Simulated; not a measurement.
The system is CuTe.

```
Te Cu
1.0
    -1.94838    2.01497    2.64115
     1.94838   -2.01497    2.64115
     1.94838    2.01497   -2.64115
Te Cu
1 1
Cartesian
  0.0000 2.0150 0.0000
  1.9484 0.0000 0.0000
```

The cell comes from a database or a generator and needn't be the stable form of this composition.

| Property | Result |
| --- | --- |
| Program | unnamed code |
| Task | single point |
| Functional | PBE |
| Potentials or basis | built-in PAW |
| Cutoff | 420 eV (not typed: the program's choice for these potentials) |
| k mesh | 9 × 9 × 9 |
| Occupations | fermi-dirac, width 0.05 eV |
| Spin | no spin polarisation |

On this cell: pressure 0.5 GPa; largest force under 0.003 eV/Å; band gap on the k mesh none (metal or under the smearing width).

The same run follows on a disturbed copy (atoms moved at random, drawn with an rms of 0.05 Å):

```
Te Cu
1.0
    -1.94838    2.01497    2.64115
     1.94838   -2.01497    2.64115
     1.94838    2.01497   -2.64115
Te Cu
1 1
Direct
  0.48900 0.99598 0.49935
  0.00335 0.49614 0.50144
```

What changes?

The energy (extrapolated to zero smearing) moves by +2.1 meV/atom; pressure 0.6 GPa; largest force 0.183 eV/Å; band gap on the k mesh none (metal or under the smearing width).

Forces on the atoms (eV/Å):
```
Te  -0.036  0.053  0.171
Cu   0.036 -0.053 -0.171
```

Stress tensor (GPa, compression positive):
```
-1.26 -0.06  0.02
-0.06 -2.36 -0.03
 0.02 -0.03  5.39
```

Run times: of two timed runs behind this (PBE single point; inputs of 2 atoms), the shorter took 3.5 s of wall time and the longer 16 s, on 2 threads of Intel Xeon at 2.7 GHz. Launch command: `dft run input.yaml --threads 2 --pin off --max-ram 5120MiB --backend cpu --events-out ev --progress --plain --runs-dir out`. The hosts were shared, and the program was a development build.
